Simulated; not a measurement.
**CdIn: single points about a listed cell**

Aim: see how energy, forces, stress and gap of CdIn answer to moves of single atoms, random distortions, further strains and shifts, swapped elements. Nothing is relaxed unless a step says so.

Computed with an electronic-structure code (DFT PBEsol, scalar-relativistic, plane waves, PAW, unless a step's input says otherwise).

## 1. Starting point

The structure is hexagonal, space group P-6m2 (No. 187). Conventional cell: a = 3.140 Å, b = 3.140 Å, c = 5.772 Å, α = 90.00°, β = 90.00°, γ = 120.00°. Cd (site symmetry -6m2) has 6 Cd at 3.14 Å and 6 In at 3.41 Å as nearest neighbours. In (site symmetry -6m2) is surrounded by 6 In at 3.14 Å and 6 Cd at 3.41 Å.

As a file:

```cif
data_structure
_symmetry_space_group_name_H-M 'P-6m2'
_symmetry_Int_Tables_number 187
_cell_length_a 3.1401
_cell_length_b 3.1401
_cell_length_c 5.7718
_cell_angle_alpha 90.000
_cell_angle_beta 90.000
_cell_angle_gamma 120.000
_cell_volume 49.29
loop_
_atom_site_label
_atom_site_type_symbol
_atom_site_symmetry_multiplicity
_atom_site_Wyckoff_symbol
_atom_site_fract_x
_atom_site_fract_y
_atom_site_fract_z
_atom_site_occupancy
Cd1 Cd 1 b 0.00000 0.00000 0.50000 1
In1 In 1 e 0.66667 0.33333 0.00000 1
```

The structure comes from the Materials Project (structure only).

## 2. A single atom displaced

What differs from the listed cell: atom 2 (In) moved by 0.05 Å.

input.yaml

```yaml
crystal:
  lattice:
    - [3.1401147899, 0.0, 0.0]
    - [-1.570057395, 2.7194191789, 0.0]
    - [0.0, 0.0, 5.77184797]
  atoms:
    - { symbol: Cd, position: [0.0, 0.0, 0.5] }
    - { symbol: In, position: [0.6829984322, 0.3407430005, 0.0011867949] }
basis:
  ecutwfc: 420
kpoints:
  mp_grid: { grid: [15, 15, 6] }
hamiltonian:
  xc: pbesol
scf:
  occupations: { method: gaussian, width: 0.1 }
output:
  forces: true
  stress: true
  eigenvalues: true
```

What it wrote (excerpt; [...] marks lines left out):

```text
Warning: RAYON_NUM_THREADS=1 ignored (pool sized by the plan → 1); use --threads N
[...]
Pseudopotentials: kind: paw
Pseudopotential: Cd, paw, valence charge 20, recommended cutoff 420 eV (normal), Cd.paw
Pseudopotential: In, paw, valence charge 13, recommended cutoff 420 eV (normal), In.paw
Functional definition: PBEsol
[...]
Crystal: 2 atoms, lattice volume = 49.287 Å³
Basis set: ecut = 420 eV, 931 PW (Γ), exchange–correlation on 48×48×80 points (8 copies of the dense FFT grid, shifted against one another)
Bands: 21, of which v1, the nominal top of the filled ones, is band 17 counted from 1 (16 counted from 0)
Symmetry: 1 space group operations
Space group: P1 (ITA 1), of the structure as read, at distance tolerance 3.7e-5 Å
k-points: 676 of 1350 (time reversal used)
[...]
SCF iter   1: F=—  HF=-13709.354448 eV  |F-HF|=—  |Δ(HF+E_count)|=         —  Δρ=4.70e-3  dr2=9.51e-3  ethr=1.77e-3  ⟨swp⟩=5.9  Hψ=59207  notcnv=0
[...]
SCF iter   6: F=-13709.351233 eV  HF=-13709.351233 eV  |F-HF|=7.44e-9  |Δ(HF+E_count)|=   8.74e-8  Δρ=7.88e-6  dr2=3.24e-8  ethr=3.03e-10  ⟨swp⟩=6.0  Hψ=53863  notcnv=0
[...]
SCF converged after 6 iterations
Free energy (F): -13709.351233 eV
[...]
E sigma→0 (E₀):  -13709.350253 eV
Entropy (-TS):   -0.001960 eV (-0.980 meV/atom)
Fermi energy:    11.570437 eV
[...]
--- Forces (eV/Å), atoms counted from 1 ---
  atom   1  Cd     0.00146801     0.00072291     0.01047640
  atom   2  In    -0.00146859    -0.00072321    -0.01047823
[...]
--- Stress (GPa, compression-positive) ---
       -0.908243       0.036597       0.001115
        0.036597      -0.945725       0.000553
        0.001115       0.000553      -2.423818
  P = ⅓ Tr σ = -1.4259 GPa (-14.259 kbar)
--- Band table (eV; the first three rows and the last of 676) ---
  k-point 0: bands = ["-91.0904", "-52.1805", "-52.1545", "-52.1539", "-3.2138", "-3.0946", "-3.0945", "-2.8084", "-2.8074", "2.2276", "2.4961", "2.7744", "2.7746", "3.2125", "3.2132", "7.5285", "8.3007", "20.7794", "22.7341", "22.8151", "23.9123"]
[...]
```

Wall time 40 s (1 thread of an Arm CPU, shared host); peak memory 0.86 GiB.

## 3. Substitution of an element, cell strained: Cd → Zn, first probe

The change: Zn takes all sites of Cd, and lengths are scaled by 0.954 as a first guess of the size; strain xx, yy, zz, yz, xz, xy = +1.5, +1.5, +1.5, +0.0, +0.0, +0.0 %.

input.yaml

```yaml
crystal:
  lattice:
    - [3.0408330559, 0.0, 0.0]
    - [-1.520416528, 2.6334386752, 0.0]
    - [0.0, 0.0, 5.5893581208]
  atoms:
    - { symbol: Zn, position: [0.0, 0.0, 0.5] }
    - { symbol: In, position: [0.66666667, 0.33333333, 0.0] }
basis:
  ecutwfc: 420
kpoints:
  mp_grid: { grid: [6, 6, 4] }
hamiltonian:
  xc: pbesol
scf:
  occupations: { method: gaussian, width: 0.1 }
output:
  forces: true
  stress: true
  eigenvalues: true
```

What it wrote (excerpt; [...] marks lines left out):

```text
Warning: RAYON_NUM_THREADS=1 ignored (pool sized by the plan → 1); use --threads N
[...]
[... 1 set-up line as earlier in the session ...]
Pseudopotential: Zn, paw, valence charge 12, recommended cutoff 420 eV (normal), Zn.paw
[... 2 set-up lines as earlier in the session ...]
[...]
Crystal: 2 atoms, lattice volume = 44.759 Å³
Basis set: ecut = 420 eV, 871 PW (Γ), exchange–correlation on 48×48×80 points (8 copies of the dense FFT grid, shifted against one another)
Bands: 17, of which v1, the nominal top of the filled ones, is band 13 counted from 1 (12 counted from 0)
Symmetry: 12 space group operations
Space group: P-6m2 (ITA 187), of the structure as read, at distance tolerance 3.6e-5 Å
k-points: 21 of 144 (time reversal used)
[...]
SCF iter   1: F=—  HF=-8805.737383 eV  |F-HF|=—  |Δ(HF+E_count)|=         —  Δρ=5.05e-3  dr2=5.58e-2  ethr=1.77e-3  ⟨swp⟩=6.0  Hψ=1767  notcnv=0
[...]
SCF iter   7: F=-8805.725049 eV  HF=-8805.725049 eV  |F-HF|=2.21e-9  |Δ(HF+E_count)|=   3.56e-8  Δρ=2.65e-6  dr2=3.58e-9  ethr=4.00e-10  ⟨swp⟩=5.4  Hψ=1294  notcnv=0
[...]
SCF converged after 7 iterations
Free energy (F): -8805.725049 eV
[...]
E sigma→0 (E₀):  -8805.719594 eV
Entropy (-TS):   -0.010910 eV (-5.455 meV/atom)
Fermi energy:    9.073107 eV
[...]
--- Forces (eV/Å), atoms counted from 1 ---
  atom   1  Zn    -0.00000000    -0.00000000     0.00000000
  atom   2  In     0.00000000    -0.00000000     0.00000000
[...]
--- Stress (GPa, compression-positive) ---
        0.973124      -0.000000      -0.000000
       -0.000000       0.973124       0.000000
       -0.000000       0.000000      -9.747444
  P = ⅓ Tr σ = -2.6004 GPa (-26.004 kbar)
--- Band table (eV; the first three rows and the last of 21) ---
  k-point 0: bands = ["-5.5615", "-5.4135", "-5.4135", "-5.0292", "-5.0292", "-0.2373", "1.9273", "2.2267", "2.2267", "2.4300", "2.4300", "5.1063", "5.9688", "18.9382", "21.3044", "21.3044", "22.0484"]
[...]
```

Run time: 1.5 s. Hardware: 1 thread of an Arm CPU, shared host; peak memory 0.3 GiB.

## 4. Substitution of an element, cell strained: Cd → Zn

input.yaml, as its differences from that of step 3:

```diff
@@ -11,3 +11,3 @@
 kpoints:
-  mp_grid: { grid: [6, 6, 4] }
+  mp_grid: { grid: [15, 15, 8] }
 hamiltonian:
```

What it wrote (excerpt; [...] marks lines left out):

```text
Warning: RAYON_NUM_THREADS=1 ignored (pool sized by the plan → 1); use --threads N
[...]
[... 4 set-up lines as earlier in the session ...]
[...]
Crystal: 2 atoms, lattice volume = 44.759 Å³
Basis set: ecut = 420 eV, 871 PW (Γ), exchange–correlation on 48×48×80 points (8 copies of the dense FFT grid, shifted against one another)
Bands: 17, of which v1, the nominal top of the filled ones, is band 13 counted from 1 (12 counted from 0)
[... 2 set-up lines as earlier in the session ...]
k-points: 135 of 1800 (time reversal used)
[...]
SCF iter   1: F=—  HF=-8805.823433 eV  |F-HF|=—  |Δ(HF+E_count)|=         —  Δρ=3.11e-3  dr2=7.46e-3  ethr=1.77e-3  ⟨swp⟩=5.9  Hψ=11391  notcnv=0
[...]
SCF iter   7: F=-8805.819598 eV  HF=-8805.819598 eV  |F-HF|=6.43e-8  |Δ(HF+E_count)|=   7.31e-7  Δρ=1.19e-5  dr2=8.67e-8  ethr=4.00e-10  ⟨swp⟩=5.4  Hψ=12109  notcnv=0
[...]
SCF converged after 7 iterations
Free energy (F): -8805.819598 eV
[...]
E sigma→0 (E₀):  -8805.817859 eV
Entropy (-TS):   -0.003479 eV (-1.740 meV/atom)
Fermi energy:    9.271609 eV
[...]
--- Forces (eV/Å), atoms counted from 1 ---
  atom   1  Zn     0.00000000    -0.00000000     0.00000000
  atom   2  In    -0.00000000    -0.00000000     0.00000000
[...]
--- Stress (GPa, compression-positive) ---
       -1.783702      -0.000000      -0.000000
       -0.000000      -1.783702       0.000000
       -0.000000       0.000000      -4.587481
  P = ⅓ Tr σ = -2.7183 GPa (-27.183 kbar)
--- Band table (eV; the first three rows and the last of 135) ---
  k-point 0: bands = ["-5.6292", "-5.4887", "-5.4887", "-5.0992", "-5.0992", "-0.2632", "2.0080", "2.3173", "2.3173", "2.5109", "2.5109", "5.1372", "5.9612", "18.9406", "21.2979", "21.2979", "22.0065"]
[...]
```

It took 8.7 s on 1 thread of an Arm CPU, shared host; peak memory 0.4 GiB.

## 5. A single atom displaced

The change: atom 1 (Cd) moved by 0.09 Å.

input.yaml

```yaml
crystal:
  lattice:
    - [3.1401147899, 0.0, 0.0]
    - [-1.570057395, 2.7194191789, 0.0]
    - [0.0, 0.0, 5.77184797]
  atoms:
    - { symbol: Cd, position: [-0.0115173881, -0.0153598976, 0.5136542058] }
    - { symbol: In, position: [0.66666667, 0.33333333, 0.0] }
basis:
  ecutwfc: 420
kpoints:
  mp_grid: { grid: [15, 15, 6] }
hamiltonian:
  xc: pbesol
scf:
  occupations: { method: gaussian, width: 0.1 }
output:
  forces: true
  stress: true
  eigenvalues: true
```

What it wrote (excerpt; [...] marks lines left out):

```text
Warning: RAYON_NUM_THREADS=1 ignored (pool sized by the plan → 1); use --threads N
[...]
[... 4 set-up lines as earlier in the session ...]
[...]
Crystal: 2 atoms, lattice volume = 49.287 Å³
Basis set: ecut = 420 eV, 931 PW (Γ), exchange–correlation on 48×48×80 points (8 copies of the dense FFT grid, shifted against one another)
Bands: 21, of which v1, the nominal top of the filled ones, is band 17 counted from 1 (16 counted from 0)
[... 2 set-up lines as earlier in the session ...]
k-points: 676 of 1350 (time reversal used)
[...]
SCF iter   1: F=—  HF=-13709.349732 eV  |F-HF|=—  |Δ(HF+E_count)|=         —  Δρ=4.71e-3  dr2=9.58e-3  ethr=1.77e-3  ⟨swp⟩=5.9  Hψ=59221  notcnv=0
[...]
SCF iter   7: F=-13709.346494 eV  HF=-13709.346494 eV  |F-HF|=3.35e-9  |Δ(HF+E_count)|=   1.57e-8  Δρ=2.52e-6  dr2=5.99e-9  ethr=3.03e-10  ⟨swp⟩=5.3  Hψ=46144  notcnv=0
[...]
SCF converged after 7 iterations
Free energy (F): -13709.346494 eV
[...]
E sigma→0 (E₀):  -13709.345488 eV
Entropy (-TS):   -0.002013 eV (-1.007 meV/atom)
Fermi energy:    11.569346 eV
[...]
--- Forces (eV/Å), atoms counted from 1 ---
  atom   1  Cd     0.00048025     0.00203661    -0.12178316
  atom   2  In    -0.00048014    -0.00203627     0.12178064
[...]
--- Stress (GPa, compression-positive) ---
       -0.845455       0.011178      -0.003719
        0.011178      -0.919082      -0.015115
       -0.003719      -0.015115      -2.289080
  P = ⅓ Tr σ = -1.3512 GPa (-13.512 kbar)
--- Band table (eV; the first three rows and the last of 676) ---
  k-point 0: bands = ["-91.0939", "-52.1842", "-52.1578", "-52.1573", "-3.2161", "-3.0970", "-3.0969", "-2.8109", "-2.8099", "2.2200", "2.4899", "2.7709", "2.7712", "3.2084", "3.2091", "7.5276", "8.3102", "20.8014", "22.7283", "22.8086", "23.9055"]
[...]
```

It took 41 s on 1 thread of an Arm CPU, shared host; peak memory 0.86 GiB.

[end of part 1 of 2]
